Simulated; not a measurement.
**CsH: stress in a strained cell**

CsH is deformed so: equal xx and yy strain of +2 %. What stress and forces result, by LAPW, PAW and all-electron datasets made for the crystal?

Program: an electronic-structure code. Level of theory: DFT PBEsol, scalar-relativistic. These are calculated values, not measurements.

### 1 The starting structure

It takes space group Fm-3m (No. 225, cubic). The conventional cell has a = 6.376 Å, b = 6.376 Å, c = 6.376 Å, α = 90.00°, β = 90.00°, γ = 90.00°. Around Cs (site symmetry m-3m) lie 6 H at 3.19 Å. Around H (site symmetry m-3m) lie 6 Cs at 3.19 Å.

As a file:

```xyz
2
Lattice="0.0000 3.1880 3.1880 3.1880 0.0000 3.1880 3.1880 3.1880 0.0000" Properties=species:S:1:pos:R:3 pbc="T T T"
Cs    0.0000    0.0000    0.0000
H     3.1880    3.1880    3.1880
```

Atoms are numbered in the order of the input: Cs1, H2.

### 2 After the deformation

Space group Fm-3m before, I4/mmm after.

### 3 All-electron LAPW

The input, input.yaml:

```yaml
crystal:
  lattice:
    - [0.0, 3.25176, 3.188]
    - [3.25176, 0.0, 3.188]
    - [3.25176, 3.25176, 0.0]
  atoms:
    - { symbol: Cs, position: [0.0, 0.0, 0.0] }
    - { symbol: H, position: [0.5, 0.5, 0.5] }
kpoints:
  mp_grid: { grid: [8, 8, 8] }
  band_path:
    path:
      - [0.0, 0.0, 0.0]
      - [0.0, 0.5, 0.5]
      - [0.25, 0.75, 0.5]
      - [0.0, 0.5, 0.0]
      - [0.0, 0.0, 0.0]
      - [0.5, 0.5, 0.0]
      - [0.38005, 0.61995, 0.0]
      - [-0.38005, 0.38005, 0.0]
      - [0.0, 0.0, 0.0]
    npoints: 5
scf:
  occupations: { method: fermi_dirac, width: 0.03 }
hamiltonian:
  xc: pbesol
  pseudopotentials: { kind: all_electron, lapw: { basis_error: 0.0005 } }
output:
  forces: true
  stress: true
  eigenvalues: true
```

Command:

```bash
$ dft run input.yaml --threads 1 --pin off --max-ram 3072MiB --backend cpu --events-out ev --progress --plain --runs-dir out
```

Log, shortened:

```text
LAPW: plane waves up to 5.327 Å⁻¹, error target 5.0e-4 eV per atom; small_component_spin mean_spin; H in spheres of 1.282 Å, 1 of its electrons in bands, Dirac shells []; Cs in spheres of 1.906 Å, 25 of its electrons in bands, Dirac shells []
[...]
Pseudopotentials: kind: all_electron
Pseudopotential: Cs, LAPW, valence charge 25, Koelling and Harmon's equation, gaussian nucleus
Pseudopotential: H, LAPW, valence charge 1, Koelling and Harmon's equation, gaussian nucleus
Functional definition: PBEsol
[...]
Crystal: 2 atoms, lattice volume = 67.419 Å³
Basis set: ecut = 108.12459905941238 eV, 169 PW (Γ), exchange–correlation at level 2
Bands: 17, of which v1, the nominal top of the filled ones, is band 13 counted from 1 (12 counted from 0)
Symmetry: 16 space group operations
Space group: I4/mmm (ITA 139), of the structure as read, at distance tolerance 4.1e-5 Å
k-points: 59 of 512
[...]
SCF iter   1: F=—  HF=-211817.366422 eV  |F-HF|=—  |Δ(HF+E_count)|=         —  Δρ=2.49e-2  dr2=1.04e0  ethr=4.00e-3  ⟨swp⟩=2.1  Hψ=6337  notcnv=0
[...]
the basis was enlarged: its passes take 1.1 MiB over the memory plan, 1 of 1 planned eigensolver slots
[...]
SCF iter   6: F=-211816.596350 eV  HF=-211816.596350 eV  |F-HF|=2.15e-7  |Δ(HF+E_count)|=   8.00e-6  Δρ=7.64e-6  dr2=8.03e-8  ethr=1.79e-8  ⟨swp⟩=3.0  Hψ=3441  notcnv=0
[...]
NSCF: frozen V_eff on 41 k-points
SCF converged after 6 iterations
Free energy (F): -211816.596350 eV
[...]
E sigma→0 (E₀):  -211816.596350 eV
Fermi energy:    5.883348 eV
[...]
--- Forces (eV/Å), atoms counted from 1 ---
  atom   1  Cs     0.00000000     0.00000000     0.00000000
  atom   2  H      0.00000000    -0.00000000    -0.00000000
[...]
--- Stress (GPa, compression-positive) ---
       -0.914293       0.000000      -0.000000
        0.000000      -0.914293      -0.000000
       -0.000000      -0.000000      -0.601168
  P = ⅓ Tr σ = -0.8099 GPa (-8.099 kbar)
--- Band table (eV; the first three rows and the last of 59) ---
  k-point 0: bands = ["-150.2822", "-150.2822", "-150.2796", "-63.9479", "-63.9457", "-63.9457", "-63.9441", "-63.9410", "-16.6503", "-3.1317", "-3.1317", "-3.1138", "3.0926", "9.8958", "9.8958", "9.9899", "10.4331"]
[...]
```

Run time: 3.6 s. Hardware: 1 thread of Intel Xeon 6975P-C (Granite Rapids), shared host; peak memory 0.28 GiB.

In short: pressure -0.81 GPa; gap 2.19 eV, direct at N.

### 4 Frozen-core PAW

The input, input.yaml:

```yaml
crystal:
  lattice:
    - [0.0, 3.25176, 3.188]
    - [3.25176, 0.0, 3.188]
    - [3.25176, 3.25176, 0.0]
  atoms:
    - { symbol: Cs, position: [0.0, 0.0, 0.0] }
    - { symbol: H, position: [0.5, 0.5, 0.5] }
kpoints:
  mp_grid: { grid: [8, 8, 8] }
scf:
  occupations: { method: fermi_dirac, width: 0.03 }
hamiltonian:
  xc: pbesol
  pseudopotentials: { kind: paw }
output:
  forces: true
  stress: true
  eigenvalues: true
  efg: { contact_densities: true }
```

Command:

```bash
$ dft run input.yaml --threads 1 --pin off --max-ram 3072MiB --backend cpu --events-out ev --progress --plain --runs-dir out
```

Log, shortened:

```text
Cs: output.efg is read without spin–orbit coupling, which moves field gradients at and beside such atoms by some per cent and up to a factor of two; PAW files take it under magnetization.noncollinear and magnetization.spin_orbit
[...]
Pseudopotentials: kind: paw
Pseudopotential: Cs, paw, valence charge 9, recommended cutoff 420 eV (normal)
Pseudopotential: H, paw, valence charge 1, recommended cutoff 420 eV (normal)
[... 1 set-up line as earlier in the session ...]
[...]
Crystal: 2 atoms, lattice volume = 67.419 Å³
Basis set: ecut = 420 eV, 1323 PW (Γ), exchange–correlation on 64×64×64 points (8 copies of the dense FFT grid, shifted against one another)
Bands: 9, of which v1, the nominal top of the filled ones, is band 5 counted from 1 (4 counted from 0)
[... 2 set-up lines as earlier in the session ...]
k-points: 59 of 512
[...]
E sigma→0 (E₀):  -5601.781637 eV
Fermi energy:    4.028357 eV
[...]
--- Forces (eV/Å), atoms counted from 1 ---
  atom   1  Cs    -0.00000000     0.00000000     0.00000000
  atom   2  H      0.00000000    -0.00000000    -0.00000000
[...]
--- Stress (GPa, compression-positive) ---
       -0.914662       0.000000      -0.000000
        0.000000      -0.914662      -0.000000
       -0.000000      -0.000000      -0.601014
  P = ⅓ Tr σ = -0.8101 GPa (-8.101 kbar)
--- PAW observables at the nuclei: V_zz in 10²¹ V/m², potentials from the cell's mean, atoms counted from 1 ---
  atom   1  Cs V_zz =    -1.314016   η = 0.0000   by run symmetry: allowed
            electrostatic potential = -9371.399597 V   contact ρ = 1897991.292795 e/Å³
  atom   2  H  V_zz =    +0.008401   η = 0.0000   by run symmetry: allowed
            electrostatic potential = -40.933490 V   contact ρ = 2.425615 e/Å³
--- Band table (eV; the first three rows and the last of 59) ---
  k-point 0: bands = ["-18.5054", "-4.9865", "-4.9865", "-4.9684", "1.2374", "8.0409", "8.0409", "8.1350", "8.5793"]
[...]
```

Wall time 2.2 s (1 thread of Intel Xeon 6975P-C (Granite Rapids), shared host); peak memory 0.42 GiB.

Result: pressure -0.81 GPa; gap on the k mesh 2.19 eV; Vzz Cs1 -1.31 (η = 0.00), H2 0.01 (η = 0.00) (10²¹ V/m²).

### 5 All-electron PAW on datasets made for the crystal

input.yaml: that of step 4 with these lines changed.

```diff
@@ -14,3 +14,3 @@
   xc: pbesol
-  pseudopotentials: { kind: paw }
+  pseudopotentials: { kind: all_electron, datasets: crystal }
 output:
```

Command:

```bash
$ dft run input.yaml --threads 1 --pin off --max-ram 3072MiB --backend cpu --events-out ev --progress --plain --runs-dir out
```

Log, shortened:

```text
[...]
Cs: output.efg is read without spin–orbit coupling, which moves field gradients at and beside such atoms by some per cent and up to a factor of two; PAW files take it under magnetization.noncollinear and magnetization.spin_orbit
[...]
[... 1 set-up line as earlier in the session ...]
Pseudopotential: Cs, paw, valence charge 9, recommended cutoff 180 eV (normal), Koelling and Harmon's equation, gaussian nucleus
Pseudopotential: H, paw, valence charge 1, recommended cutoff 180 eV (normal), Koelling and Harmon's equation, gaussian nucleus
[... 1 set-up line as earlier in the session ...]
[...]
Crystal: 2 atoms, lattice volume = 67.419 Å³
Basis set: ecut = 180 eV, 339 PW (Γ), exchange–correlation on 40×40×48 points (8 copies of the dense FFT grid, shifted against one another)
Bands: 9, of which v1, the nominal top of the filled ones, is band 5 counted from 1 (4 counted from 0)
[... 1 set-up line as earlier in the session ...]
[...]
  The terms above E_closure are by the made datasets' own strengths, without shells solved beside the bands.
--- Forces (eV/Å), atoms counted from 1 ---
  atom   1  Cs     0.00000000     0.00000000     0.00000000
  atom   2  H      0.00000000    -0.00000000    -0.00000000
[...]
--- Stress (GPa, compression-positive) ---
       -0.914492       0.000000      -0.000000
        0.000000      -0.914492      -0.000000
       -0.000000      -0.000000      -0.601236
  P = ⅓ Tr σ = -0.8101 GPa (-8.101 kbar)
--- PAW observables at the nuclei: V_zz in 10²¹ V/m², potentials from the cell's mean, atoms counted from 1 ---
  atom   1  Cs V_zz =    -1.320876   η = 0.0000   by run symmetry: allowed
            electrostatic potential = -9369.112463 V   contact ρ = 1897675.572775 e/Å³
  atom   2  H  V_zz =    +0.009104   η = 0.0000   by run symmetry: allowed
            electrostatic potential = -40.949859 V   contact ρ = 2.429348 e/Å³
--- Band table (eV; the first three rows and the last of 59) ---
  k-point 0: bands = ["-16.6502", "-3.1316", "-3.1316", "-3.1138", "3.0927", "9.8958", "9.8958"]
[...]
```

Wall time 4 s (1 thread of Intel Xeon 6975P-C (Granite Rapids), shared host); peak memory 0.44 GiB.

This run gives: pressure -0.81 GPa; gap on the k mesh 2.19 eV; Vzz Cs1 -1.32 (η = 0.00), H2 0.01 (η = 0.00) (10²¹ V/m²).

### 6 Stress and forces compared

Stress (GPa, compression positive):

| method | xx | yy | zz | yz | xz | xy |
| --- | --- | --- | --- | --- | --- | --- |
| LAPW | -0.91 | -0.91 | -0.60 | 0.00 | 0.00 | 0.00 |
| PAW | -0.91 | -0.91 | -0.60 | 0.00 | 0.00 | 0.00 |
| crystal datasets | -0.91 | -0.91 | -0.60 | 0.00 | 0.00 | 0.00 |

```
          method  pressure (GPa)  gap on the k mesh (eV)  Vzz Cs1 (10²¹ V/m²)  Vzz H2 (10²¹ V/m²)  SCF cycles, all passes
            LAPW           -0.81                    2.19                    –                   –                       6
             PAW           -0.81                    2.19                -1.31                0.01                       6
crystal datasets           -0.81                    2.19                -1.32                0.01                       8
```

### 7 What came out

| quantity | value |
| --- | --- |
| pressure | LAPW -0.81, PAW -0.81, crystal datasets -0.81 GPa |
| largest shear or deviatoric stress (LAPW) | 0.21 GPa |

The largest part of the stress beyond the pressure is 0.21 GPa in size, in the zz component; the atoms are carried along and not relaxed. No run of the undeformed cell stands beside it, so the pressure holds what the given cell had before the change. PAW: stress within 0.01 GPa of LAPW. Crystal datasets: stress within 0.01 GPa of LAPW. Spin-orbit coupling is left out, though the cell holds Cs; in elements this heavy it can shift bands and gaps by tenths of an eV.

These are semilocal Kohn-Sham gaps, which aren't the measured quantity. Such gaps usually fall short of the measured ones.
